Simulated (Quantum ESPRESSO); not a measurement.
IrRu:

```
Ir Ru
1.0
     2.72491    0.00000    0.00000
    -1.36246    2.35984    0.00000
     0.00000    0.00000    4.33070
Ir Ru
1 1
Cartesian
  0.0000 0.0000 2.1653
  1.3625 0.7866 0.0000
```

The cell comes from a database or a generator and needn't be the stable form of this composition.

* Program: Quantum ESPRESSO 7.5
* Task: phonons
* Functional: PBE
* Potentials or basis: GBRV 1.5 PBE
* Cutoff: 612 eV
* Density cutoff: 4898 eV
* k mesh: 9 × 9 × 5
* Occupations: cold, width 0.2 eV
* Spin: no spin polarisation
* Target pressure: 10 GPa
* Mixing beta: 0.5
* Most SCF iterations: 120
* SCF threshold: 4e-10 Ry

The cell and the atoms were relaxed first at 10 GPa, to 13.75 Å³/atom (a = 2.713 Å, b = 2.713 Å, c = 4.315 Å, α = 90.00°, β = 90.00°, γ = 120.00°), and the response was taken there.

```cif
data_structure
_symmetry_space_group_name_H-M 'P 1'
_symmetry_Int_Tables_number 1
_cell_length_a 2.7127
_cell_length_b 2.7127
_cell_length_c 4.3149
_cell_angle_alpha 90.000
_cell_angle_beta 90.000
_cell_angle_gamma 120.000
_cell_volume 27.50
loop_
_atom_site_label
_atom_site_type_symbol
_atom_site_fract_x
_atom_site_fract_y
_atom_site_fract_z
_atom_site_occupancy
Ir1 Ir 0.00000 0.00000 0.50000 1
Ru1 Ru 0.66667 0.33333 0.00000 1
```

Q: Where do the zone-centre optical modes lie?

A: E' at 170 cm⁻¹ (IR and Raman); A''2 at 235 cm⁻¹ (IR).

Optical modes at Γ, degenerate ones joined:
| cm⁻¹ | components | symmetry | active in |
| --- | --- | --- | --- |
| 170 | 2 | E' | IR and Raman |
| 235 | 1 | A''2 | IR |

Caveat: the mesh is thin for the phonons of a metal; the cell is more than 3 GPa from zero pressure, which shifts response properties.

Time and hardware: the PBE phonon run behind this took 5.2 min of wall time on one thread of Arm Neoverse V2. The host was shared with other jobs.
